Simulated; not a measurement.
# SiGe: interstitial Li, part 2 of 3

Aim: put interstitial Li into a supercell of SiGe (P6_3mc host), relax it, and see where its spin, its levels and any extra charge sit.

DFT PBE, scalar-relativistic, plane waves, PAW.

### 4 The neutral defect

File input.yaml:

```yaml
crystal:
  lattice:
    - [-5.856677, 3.381354, 6.450783]
    - [5.856677, -3.381354, 6.450783]
    - [5.856677, 10.144062, -6.450783]
  atoms:
    - { symbol: Si, position: [0.6073863351, 0.2708293543, 0.0047236054] }
    - { symbol: Si, position: [0.1069013292, 0.7739637373, -0.000213172] }
    - { symbol: Si, position: [0.9374923466, 0.1046917583, 0.1679201209] }
    - { symbol: Si, position: [0.4381647406, 0.6039897034, 0.1676128022] }
    - { symbol: Si, position: [0.2712783248, 0.9372456737, 0.3342356176] }
    - { symbol: Si, position: [0.7706739488, 0.4365925229, 0.3330130953] }
    - { symbol: Si, position: [0.6030661157, 0.7702204064, 0.4993378814] }
    - { symbol: Si, position: [0.104031308, 0.2698261842, 0.4996637684] }
    - { symbol: Si, position: [0.940677218, 0.6076379542, 0.6674824174] }
    - { symbol: Si, position: [0.4361879287, 0.0996593066, 0.6626937522] }
    - { symbol: Si, position: [0.2668383031, 0.4399554419, 0.833695627] }
    - { symbol: Si, position: [0.7747070641, 0.9399179352, 0.8336526464] }
    - { symbol: Si, position: [0.0219309048, 0.3539040953, 0.0012376029] }
    - { symbol: Si, position: [0.5221501829, 0.8542572657, 0.0017235192] }
    - { symbol: Si, position: [0.3526658345, 0.1870936969, 0.1681619964] }
    - { symbol: Si, position: [0.8554068866, 0.6901646842, 0.1681519795] }
    - { symbol: Si, position: [0.6871909513, 0.0209184319, 0.3339065333] }
    - { symbol: Si, position: [0.1869191126, 0.5207081403, 0.3334183219] }
    - { symbol: Si, position: [0.0181575426, 0.8523569518, 0.499199308] }
    - { symbol: Si, position: [0.5208578508, 0.3553927128, 0.4991894594] }
    - { symbol: Si, position: [0.3540516782, 0.6858993176, 0.665574902] }
    - { symbol: Si, position: [0.8542972214, 0.1860874313, 0.6661051848] }
    - { symbol: Si, position: [0.6685238127, 0.5017096435, 0.8336661184], spin: 0.2 }
    - { symbol: Si, position: [0.2035962136, 0.0359904396, 0.8336650931] }
    - { symbol: Ge, position: [0.4213337548, 0.08485625, 0.0047205202] }
    - { symbol: Ge, position: [0.9131370265, 0.5801913519, -6.38694e-05], spin: 0.2 }
    - { symbol: Ge, position: [0.7508556535, 0.9181537984, 0.1680124856] }
    - { symbol: Ge, position: [0.2510456132, 0.4169479671, 0.1676289631] }
    - { symbol: Ge, position: [0.0843028519, 0.7502303909, 0.3342177101] }
    - { symbol: Ge, position: [0.5837693233, 0.2496343761, 0.3331104923] }
    - { symbol: Ge, position: [0.4164510355, 0.5835039418, 0.4992811349] }
    - { symbol: Ge, position: [0.9170214719, 0.0827261389, 0.4997174816] }
    - { symbol: Ge, position: [0.7468510964, 0.4137235056, 0.6674094134], spin: 0.2 }
    - { symbol: Ge, position: [0.2502438679, 0.9135411417, 0.6626387847] }
    - { symbol: Ge, position: [0.0812073507, 0.2542702374, 0.8336576426] }
    - { symbol: Ge, position: [0.5807708172, 0.7462312461, 0.8336669117], spin: 0.2 }
    - { symbol: Ge, position: [0.8348724809, 0.1668493611, 0.0014417006] }
    - { symbol: Ge, position: [0.334777377, 0.6669386656, 0.0013420349] }
    - { symbol: Ge, position: [0.1655233202, -0.0001323333, 0.1680353529] }
    - { symbol: Ge, position: [0.6685318978, 0.5029734135, 0.1681399726] }
    - { symbol: Ge, position: [0.4999619843, 0.8337523496, 0.3334130932] }
    - { symbol: Ge, position: [0.0002507017, 0.3340015382, 0.333942024] }
    - { symbol: Ge, position: [0.8310176273, 0.6653438668, 0.4992721038] }
    - { symbol: Ge, position: [0.333925506, 0.1683332599, 0.4992449758] }
    - { symbol: Ge, position: [0.1669796344, 0.499050822, 0.6659443749] }
    - { symbol: Ge, position: [0.6668810424, -0.0011147833, 0.6657973877] }
    - { symbol: Ge, position: [0.4849866262, 0.317391716, 0.8336856669] }
    - { symbol: Ge, position: [0.0195681117, 0.8528195392, 0.8335877131], spin: 0.2 }
    - { symbol: Li, position: [0.8447216023, 0.6762274401, 0.83364892], spin: 0.2 }
magnetization:
  spin_polarized: true
basis:
  ecutwfc: 420
  fft_grid_basis: typed
kpoints:
  mp_grid: { grid: [2, 2, 2] }
hamiltonian:
  xc: pbe
  pseudopotentials: { kind: paw }
scf:
  occupations: { method: gaussian, width: 0.05 }
output:
  forces: true
  stress: false
  eigenvalues: true
  bader: true
  write_density: true
  volumetric_format: npy
  populations: true
```

Command:

```bash
> dft run input.yaml --threads 8 --pin off --max-ram 16384MiB --backend cpu --events-out ev --progress --plain --runs-dir out
```

Log (excerpt; [...] marks lines left out):

```text
Warning: RAYON_NUM_THREADS=8 ignored (pool sized by the plan → 8); use --threads N
[...]
Pseudopotentials: kind: paw
Pseudopotential: Si, paw, valence charge 4, recommended cutoff 420 eV (normal), Si.paw
Pseudopotential: Ge, paw, valence charge 14, recommended cutoff 420 eV (normal), Ge.paw
Pseudopotential: Li, paw, valence charge 3, recommended cutoff 420 eV (normal), Li.paw
Functional definition: PBE
[...]
Crystal: 49 atoms, lattice volume = 1021.985 Å³
[...]
WARN: the starting moments were not kept: the SCF closed with an absolute magnetisation of 6.3e-5 μB, where they sum to 1.2 μB in size (6 sites). That is at most 0.1 of that sum. Measured as dr2_m measures the in/out step, that magnetisation stands 5.8e-11 eV from none, at or under the [...]
    35     Ge     -0.3334     0.0024     0.0000
    36     Ge     -0.2701     0.0021     0.0000
    37     Ge     -0.2696     0.0021     0.0000
    38     Ge     -0.2707     0.0020     0.0000
    39     Ge     -0.2757     0.0019     0.0000
    40     Ge     -0.2767     0.0019     0.0000
    41     Ge     -0.2767     0.0019     0.0000
    42     Ge     -0.2708     0.0020     0.0000
    43     Ge     -0.2757     0.0019     0.0000
    44     Ge     -0.2697     0.0021     0.0000
    45     Ge     -0.2701     0.0021     0.0000
    46     Ge     -0.2841     0.0012     0.0000
    47     Ge     -0.4286     0.0023     0.0000
    48     Li      0.8154     0.0009     0.0000
  estimated error of the sums over rays = 4.9e-4 e
```

Run time: 3 min. Hardware: 8 threads of Arm Neoverse V2, shared host; peak memory 10 GiB.

Density of the defect cell less that of the perfect one in a lattice plane of the grid's cell (edges 9.35 and 9.35 Å, at 0.834 of the third edge), which holds Si and Ge and Li.

Ten even steps from '0' (-18.09 e/Å³) to '9' (17.43 e/Å³):
```
555555555555555555555555
665555555555555555555555
395555555555555555555543
145555555555554455555544
455555555555554455555555
555555555555555555556555
555555555555555555556555
555555555555555555555555
555555555555555555555555
555555555555555555555555
555555555555555555555555
555555555554445555555555
555555555555034555555555
555555555558745555555555
554455555555555555555555
554455555555555555555555
555555555555555555555555
555555555555555555555555
555555555555555555555555
555555555555555555555555
```
Columns run along the first of these edges and rows up along the second, over one cell in 24 and 20 even steps from the bottom left corner. Atoms in the plane (fractional): Si at (0.27, 0.44), Si at (0.77, 0.94), Si at (0.67, 0.50), Si at (0.20, 0.04), Ge at (0.08, 0.25), Ge at (0.58, 0.75), Ge at (0.48, 0.32), Ge at (0.02, 0.85), Li at (0.84, 0.68).

### 5 Energy-resolved densities of the defect cell

input.yaml: that of step 4 with these lines changed.

```diff
@@ -28,6 +28,6 @@
     - { symbol: Si, position: [0.8542972214, 0.1860874313, 0.6661051848] }
-    - { symbol: Si, position: [0.6685238127, 0.5017096435, 0.8336661184], spin: 0.2 }
+    - { symbol: Si, position: [0.6685238127, 0.5017096435, 0.8336661184] }
     - { symbol: Si, position: [0.2035962136, 0.0359904396, 0.8336650931] }
     - { symbol: Ge, position: [0.4213337548, 0.08485625, 0.0047205202] }
-    - { symbol: Ge, position: [0.9131370265, 0.5801913519, -6.38694e-05], spin: 0.2 }
+    - { symbol: Ge, position: [0.9131370265, 0.5801913519, -6.38694e-05] }
     - { symbol: Ge, position: [0.7508556535, 0.9181537984, 0.1680124856] }
@@ -38,6 +38,6 @@
     - { symbol: Ge, position: [0.9170214719, 0.0827261389, 0.4997174816] }
-    - { symbol: Ge, position: [0.7468510964, 0.4137235056, 0.6674094134], spin: 0.2 }
+    - { symbol: Ge, position: [0.7468510964, 0.4137235056, 0.6674094134] }
     - { symbol: Ge, position: [0.2502438679, 0.9135411417, 0.6626387847] }
     - { symbol: Ge, position: [0.0812073507, 0.2542702374, 0.8336576426] }
-    - { symbol: Ge, position: [0.5807708172, 0.7462312461, 0.8336669117], spin: 0.2 }
+    - { symbol: Ge, position: [0.5807708172, 0.7462312461, 0.8336669117] }
     - { symbol: Ge, position: [0.8348724809, 0.1668493611, 0.0014417006] }
@@ -53,4 +53,4 @@
     - { symbol: Ge, position: [0.4849866262, 0.317391716, 0.8336856669] }
-    - { symbol: Ge, position: [0.0195681117, 0.8528195392, 0.8335877131], spin: 0.2 }
-    - { symbol: Li, position: [0.8447216023, 0.6762274401, 0.83364892], spin: 0.2 }
+    - { symbol: Ge, position: [0.0195681117, 0.8528195392, 0.8335877131] }
+    - { symbol: Li, position: [0.8447216023, 0.6762274401, 0.83364892] }
 magnetization:
@@ -67,2 +67,3 @@
   occupations: { method: gaussian, width: 0.05 }
+  n_extra_bands: 18
 output:
@@ -71,5 +72,20 @@
   eigenvalues: true
-  bader: true
-  write_density: true
+  bader: false
+  write_density: false
   volumetric_format: npy
   populations: true
+  band_densities:
+    - { e_range: [-0.25, 0.25] }
+    - { e_range: [-1.2, 0.0] }
+    - { e_range: [0.0, 1.2] }
+  dos:
+    e_range: [-30, 8]
+    de: 0.02
+    method: { smearing: { sigma: 0.03, scheme: gaussian } }
+    projected: { site_lists: { Ge: [Ge], Li: [Li], Si: [Si] } }
+checkpoint:
+  read: start.run
+  write: ck
+  compress: false
+  write_wavefunctions: false
+  write_every: 100000
```

Command:

```bash
> dft run input.yaml --threads 8 --pin off --max-ram 16384MiB --backend cpu --events-out ev --progress --plain --runs-dir out
```

Log (excerpt; [...] marks lines left out):

```text
Warning: checkpoint.read: spin seed differs: saved e3a86effe0e8…, current 4e2197ed297b…; the loaded state replaces the seed-built initial guess (but the starting_ns of a DFT+U solve that opens without the state's occupation matrices), so the run may converge into the producing seed's [...]
Warning: RAYON_NUM_THREADS=8 ignored (pool sized by the plan → 8); use --threads N
scf.n_extra_bands = 18 over 218 filled bands (N_el = 435.0): the run solves 236 bands
[...]
[... 2 set-up lines as earlier in the session ...]
[...]
    41     Ge     14.0552    -0.0000
    42     Ge     14.0533    -0.0000
    43     Ge     14.0529    -0.0000
    44     Ge     14.0507    -0.0000
    45     Ge     14.0512    -0.0000
    46     Ge     14.0489     0.0000
    47     Ge     14.1378    -0.0000
    48     Li      2.2592    -0.0000
  spilling = 0.003547 (of n_electrons = 435.000000)
--- Band densities, each state counted as filled ---
  window                                       electrons  max residual (eV)  cut levels
  e_range: [-0.25, 0.25]             2.250000 + 2.250000             2.5e-6           0
  e_range: [-1.2, 0]                 1.250000 + 1.250000             1.9e-6           0
  e_range: [0, 1.2]                11.875000 + 11.875000             2.9e-6           0
```

Run time: 4.1 min. Hardware: 8 threads of Arm Neoverse V2, shared host; peak memory 11 GiB.

A state near the Fermi level.

The state is spread through the supercell, as for a shallow or band-like state: about 20 % lies on the atoms within 3.2 Å of the site, which are 20 % of all atoms.
Its character is Si 3p (35 %), Ge 4p (25 %) and Si 3s (20 %).
The perfect supercell's gap is 0.5 eV at this level.

(Part 2 of 3 ends here.)
